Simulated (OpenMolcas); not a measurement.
# Au⁵⁺ among point charges: CASSCF and CASPT2 levels and susceptibility, part 2 of 2

Aim: the splitting of the states of Au⁵⁺ in the field of 4 point charges, its lowest levels with spin-orbit coupling and its magnetic susceptibility.

OpenMolcas 26.06; ANO-RCC-VDZP, DKH2, active space 6 electrons in 5 orbitals (5d), orbitals: per spin and parity. Surroundings: 4 point charges of -1 e arranged as a tetrahedron (Td), 1.87 Å from the ion.

### 7 CASPT2: IPEA 0.25, imaginary shift 0.1 (closed shells correlated: 4f 5s 5p)

a.inp

```
>>> COPY JOB001 $Project.JobIph
&CASPT2
Multistate=5 1 2 3 4 5
NoMult
Frozen=23
IPEA=0.25
Imaginary=0.1
MaxIter=60
WThr=0.0 0.3 0.05
PrWF=0.5
NoMix
>>> COPY JOB002 $Project.JobIph
&CASPT2
Multistate=45 1 2 3 4 5 6 7 8 9 10 11 12 13 14 15 16 17 18 19 20 21 22
23 24 25 26 27 28 29 30 31 32 33 34 35 36 37 38 39 40 41 42 43 44 45
NoMult
Frozen=23
IPEA=0.25
Imaginary=0.1
MaxIter=60
WThr=0.0 0.3 0.05
PrWF=0.5
NoMix
>>> COPY JOB003 $Project.JobIph
&CASPT2
Multistate=50 1 2 3 4 5 6 7 8 9 10 11 12 13 14 15 16 17 18 19 20 21 22
23 24 25 26 27 28 29 30 31 32 33 34 35 36 37 38 39 40 41 42 43 44 45 46
47 48 49 50
NoMult
Frozen=23
IPEA=0.25
Imaginary=0.1
MaxIter=60
WThr=0.0 0.3 0.05
PrWF=0.5
NoMix
```

What it wrote:

```text
Orbital specifications:
      -----------------------

      Symmetry species                           1
                                                 a
      Frozen orbitals                           23
      Inactive orbitals                         11
      Active orbitals                            5
      Secondary orbitals                        20
      Deleted orbitals                           0
      Number of basis functions                 59
Type of calculation                        SS-CASPT2
      Fock operator                              state-specific
      IPEA shift                                 0.25
      Real shift                                 0.00
      Imaginary shift                            0.10
      The input orbitals will be transformed to quasi-canonical
Reference energy:      -18993.3275956776
      E2 (Non-variational):      -0.2117613938
      Shift correction:          -0.0000762651
      E2 (Variational):          -0.2118376589
      Total energy:          -18993.5394333365
      Residual norm:              0.0000006700
      Reference weight:           0.96358
      Contributions to the CASPT2 correlation energy
      Active & Virtual Only:         -0.0578011356
      One Inactive Excited:          -0.0946047990
      Two Inactive Excited:          -0.0593554591
Reference energy:      -18993.3275956775
      E2 (Non-variational):      -0.2117562171
      Shift correction:          -0.0000761115
      E2 (Variational):          -0.2118323286
      Total energy:          -18993.5394280062
      Residual norm:              0.0000006661
      Reference weight:           0.96359
      Contributions to the CASPT2 correlation energy
      Active & Virtual Only:         -0.0577958210
      One Inactive Excited:          -0.0946049250
      Two Inactive Excited:          -0.0593554711
::    CASPT2 Root  1     Total energy: -18993.53943334
::    CASPT2 Root  2     Total energy: -18993.53942801
::    CASPT2 Root  3     Total energy: -18993.53020529
::    CASPT2 Root  4     Total energy: -18993.53021661
::    CASPT2 Root  5     Total energy: -18993.53021661
Orbital specifications:
      -----------------------

      Symmetry species                           1
                                                 a
      Frozen orbitals                           23
      Inactive orbitals                         11
      Active orbitals                            5
      Secondary orbitals                        20
      Deleted orbitals                           0
      Number of basis functions                 59
Type of calculation                        SS-CASPT2
      Fock operator                              state-specific
      IPEA shift                                 0.25
      Real shift                                 0.00
      Imaginary shift                            0.10
      The input orbitals will be transformed to quasi-canonical
Reference energy:      -18993.2349940982
      E2 (Non-variational):      -0.2141501425
      Shift correction:          -0.0000744235
      E2 (Variational):          -0.2142245661
      Total energy:          -18993.4492186643
      Residual norm:              0.0000002804
      Reference weight:           0.96344
      Contributions to the CASPT2 correlation energy
      Active & Virtual Only:         -0.0568049265
      One Inactive Excited:          -0.0996032032
      Two Inactive Excited:          -0.0577420129
Reference energy:      -18993.2349940982
      E2 (Non-variational):      -0.2141433597
      Shift correction:          -0.0000745524
      E2 (Variational):          -0.2142179121
      Total energy:          -18993.4492120103
      Residual norm:              0.0000002804
      Reference weight:           0.96342
      Contributions to the CASPT2 correlation energy
      Active & Virtual Only:         -0.0568139445
      One Inactive Excited:          -0.0995884605
      Two Inactive Excited:          -0.0577409548
::    CASPT2 Root  1     Total energy: -18993.44921866
::    CASPT2 Root  2     Total energy: -18993.44921201
::    CASPT2 Root  3     Total energy: -18993.44921530
::    CASPT2 Root  4     Total energy: -18993.44650498
::    CASPT2 Root  5     Total energy: -18993.44630938
::    CASPT2 Root  6     Total energy: -18993.44250945
::    CASPT2 Root  7     Total energy: -18993.44250171
::    CASPT2 Root  8     Total energy: -18993.44247193
::    CASPT2 Root  9     Total energy: -18993.44268600
::    CASPT2 Root 10     Total energy: -18993.44268055
::    CASPT2 Root 11     Total energy: -18993.44269092
::    CASPT2 Root 12     Total energy: -18993.43916113
::    CASPT2 Root 13     Total energy: -18993.43914302
::    CASPT2 Root 14     Total energy: -18993.43915073
::    CASPT2 Root 15     Total energy: -18993.43790103
::    CASPT2 Root 16     Total energy: -18993.43391450
::    CASPT2 Root 17     Total energy: -18993.43366281
::    CASPT2 Root 18     Total energy: -18993.43392414
::    CASPT2 Root 19     Total energy: -18993.42847747
::    CASPT2 Root 20     Total energy: -18993.42654849
::    CASPT2 Root 21     Total energy: -18993.42658011
::    CASPT2 Root 22     Total energy: -18993.42654792
::    CASPT2 Root 23     Total energy: -18993.42412439
::    CASPT2 Root 24     Total energy: -18993.42385796
::    CASPT2 Root 25     Total energy: -18993.42484841
::    CASPT2 Root 26     Total energy: -18993.42485423
::    CASPT2 Root 27     Total energy: -18993.42494195
::    CASPT2 Root 28     Total energy: -18993.41774155
::    CASPT2 Root 29     Total energy: -18993.41774072
::    CASPT2 Root 30     Total energy: -18993.41765419
Orbital specifications:
      -----------------------

      Symmetry species                           1
                                                 a
      Frozen orbitals                           23
      Inactive orbitals                         11
      Active orbitals                            5
      Secondary orbitals                        20
      Deleted orbitals                           0
      Number of basis functions                 59
Type of calculation                        SS-CASPT2
      Fock operator                              state-specific
      IPEA shift                                 0.25
      Real shift                                 0.00
      Imaginary shift                            0.10
      The input orbitals will be transformed to quasi-canonical
Reference energy:      -18993.1880300989
      E2 (Non-variational):      -0.2154924640
      Shift correction:          -0.0000761683
      E2 (Variational):          -0.2155686323
      Total energy:          -18993.4035987312
      Residual norm:              0.0000002043
      Reference weight:           0.96295
      Contributions to the CASPT2 correlation energy
      Active & Virtual Only:         -0.0561561019
      One Inactive Excited:          -0.1032892079
      Two Inactive Excited:          -0.0560471542
Reference energy:      -18993.1880300989
      E2 (Non-variational):      -0.2155737924
      Shift correction:          -0.0000762391
      E2 (Variational):          -0.2156500314
      Total energy:          -18993.4036801303
      Residual norm:              0.0000002037
      Reference weight:           0.96292
      Contributions to the CASPT2 correlation energy
      Active & Virtual Only:         -0.0561799827
      One Inactive Excited:          -0.1033362304
      Two Inactive Excited:          -0.0560575793
::    CASPT2 Root  1     Total energy: -18993.40359873
::    CASPT2 Root  2     Total energy: -18993.40368013
::    CASPT2 Root  3     Total energy: -18993.40303546
::    CASPT2 Root  4     Total energy: -18993.40314919
::    CASPT2 Root  5     Total energy: -18993.40313267
::    CASPT2 Root  6     Total energy: -18993.40040278
::    CASPT2 Root  7     Total energy: -18993.39897301
::    CASPT2 Root  8     Total energy: -18993.39899872
::    CASPT2 Root  9     Total energy: -18993.39916979
::    CASPT2 Root 10     Total energy: -18993.39789513
::    CASPT2 Root 11     Total energy: -18993.39718728
::    CASPT2 Root 12     Total energy: -18993.39705720
::    CASPT2 Root 13     Total energy: -18993.39701982
::    CASPT2 Root 14     Total energy: -18993.39340428
::    CASPT2 Root 15     Total energy: -18993.39337380
::    CASPT2 Root 16     Total energy: -18993.39319561
::    CASPT2 Root 17     Total energy: -18993.39018425
::    CASPT2 Root 18     Total energy: -18993.39021481
::    CASPT2 Root 19     Total energy: -18993.38299899
::    CASPT2 Root 20     Total energy: -18993.38325720
::    CASPT2 Root 21     Total energy: -18993.38309845
::    CASPT2 Root 22     Total energy: -18993.38183398
::    CASPT2 Root 23     Total energy: -18993.37048212
::    CASPT2 Root 24     Total energy: -18993.37395684
::    CASPT2 Root 25     Total energy: -18993.37404667
::    CASPT2 Root 26     Total energy: -18993.36417902
::    CASPT2 Root 27     Total energy: -18993.36416470
::    CASPT2 Root 28     Total energy: -18993.36409876
::    CASPT2 Root 29     Total energy: -18993.34193573
::    CASPT2 Root 30     Total energy: -18993.34206187
```

This run took 21 s in all on 1 thread, shared host.

SS-CASPT2: lowest energy less the reference's lowest, -0.2118 hartree; reference weights 0.955 to 0.964.

States without spin-orbit coupling:

```tsv
state	degeneracy	E (cm-1)	free-ion L (%)
5E	2	0	D (100)
5T2	3	2023	D (100)
3T1	3	19800	H (87)
3E	2	20416	H (99)
3T1	3	21233	H (78)
3T2	3	21275	H (90)
3T1	3	22009	P (45)
3A2	1	22283	F (100)
3T2	3	23176	F (85)
3A1	1	24351	G (100)
3T1	3	24773	F (64)
3T1	3	25141	G (67)
3E	2	25336	G (97)
3T2	3	26714	G (94)
1E	2	29803	I (94)
1T2	3	29920	I (87)
1A2	1	30513	I (100)
3E	2	30771	D (99)
1T2	3	30811	I (57)
1A1	1	31063	I (69)
1T1	3	31241	I (75)
3T2	3	31601	D (99)
1T2	3	32067	I (55)
1E	2	32752	G (95)
```

With spin-orbit coupling:

```json
{"E (cm-1)": "0", "Degeneracy": "1", "Label": "A1", "2S+1": "5"}
{"E (cm-1)": "71", "Degeneracy": "3", "Label": "T1", "2S+1": "5"}
{"E (cm-1)": "74", "Degeneracy": "2", "Label": "E", "2S+1": "5"}
{"E (cm-1)": "230", "Degeneracy": "3", "Label": "T2", "2S+1": "5"}
{"E (cm-1)": "7420", "Degeneracy": "2", "Label": "E", "2S+1": "5"}
{"E (cm-1)": "7780", "Degeneracy": "3", "Label": "T2", "2S+1": "5"}
{"E (cm-1)": "9500", "Degeneracy": "1", "Label": "A2", "2S+1": "5"}
{"E (cm-1)": "10570", "Degeneracy": "3", "Label": "T2", "2S+1": "5"}
{"E (cm-1)": "11100", "Degeneracy": "3", "Label": "T1", "2S+1": "5"}
{"E (cm-1)": "14360", "Degeneracy": "1", "Label": "A1", "2S+1": "5"}
{"E (cm-1)": "14720", "Degeneracy": "3", "Label": "T1", "2S+1": "5"}
{"E (cm-1)": "19560", "Degeneracy": "3", "Label": "T2", "2S+1": "3"}
{"E (cm-1)": "20330", "Degeneracy": "2", "Label": "E", "2S+1": "3"}
{"E (cm-1)": "20730", "Degeneracy": "3", "Label": "T1", "2S+1": "3"}
{"E (cm-1)": "20980", "Degeneracy": "1", "Label": "A1", "2S+1": "3"}
{"E (cm-1)": "26110", "Degeneracy": "2", "Label": "E", "2S+1": "3"}
{"E (cm-1)": "26130", "Degeneracy": "3", "Label": "T1", "2S+1": "3"}
{"E (cm-1)": "26170", "Degeneracy": "3", "Label": "T1", "2S+1": "3"}
{"E (cm-1)": "26190", "Degeneracy": "3", "Label": "T2", "2S+1": "3"}
{"E (cm-1)": "26190", "Degeneracy": "1", "Label": "A1", "2S+1": "3"}
{"E (cm-1)": "26280", "Degeneracy": "3", "Label": "T2", "2S+1": "3"}
{"E (cm-1)": "26330", "Degeneracy": "3", "Label": "T1", "2S+1": "3"}
{"E (cm-1)": "26740", "Degeneracy": "2", "Label": "E", "2S+1": "3"}
{"E (cm-1)": "26760", "Degeneracy": "3", "Label": "T2", "2S+1": "3"}
```

Powder χT (cm³ K/mol): 0.20 at 2 K, 0.51 at 5 K, 1.01 at 10 K, 2.04 at 20 K, 3.99 at 50 K, 4.68 at 100 K, 4.86 at 150 K, 4.94 at 200 K, 4.98 at 250 K, 5.00 at 300 K.

### 8 The methods side by side

A. CASSCF
B. SS-CASPT2, IPEA 0.25, imaginary shift 0.1 (closed shells correlated: 4f 5s 5p)

```tsv
method	ground state	first state of that spin (cm-1)	first gap with spin-orbit (cm-1)	χT at 300 K
A	5E	5T2 1967	86.0	5.03
B	5E	5T2 2023	70.6	5.00
```

### 9 Results

This closing draws on all 2 parts.

| quantity | value |
| --- | --- |
| method | SS-CASPT2, IPEA 0.25, imaginary shift 0.1 (closed shells correlated: 4f 5s 5p) |
| spin-free ground state | 5E, 2-fold in its orbital part |
| first state of the same spin within the active space | 5T2 at 2020 cm⁻¹ |
| lowest level | 1-fold A1 |
| next level | 70.6 cm⁻¹ |
| χT at 300 K | 5.00 cm³ K/mol |
| effective moment at 300 K | 6.32 μB |

Cost by method:

```tsv
method	time of its own steps	time with the reference
A. CASSCF	28 s	28 s
B. SS-CASPT2, IPEA 0.25, imaginary shift 0.1, +4f 5s 5p	21 s	49 s
```

Times are of one thread on a shared host.

**Reading.** The spin-free ground state (5E) comes to 100 % from free-ion D terms and keeps the highest spin of the shell. χT at 300 K is 5.00, against 3.01 cm³ K/mol for the spin alone, so orbital moment adds to it. An active space of the d shell alone favours high spin; real ions in strong fields can be low spin. CASPT2 does not keep the components of a term degenerate, and the means are used. An orbital doublet at a regular site is open to a Jahn-Teller distortion, which this geometry leaves out. The field of point charges can differ much from that of real complexes. This is an electrostatic model: the charges have no orbitals.
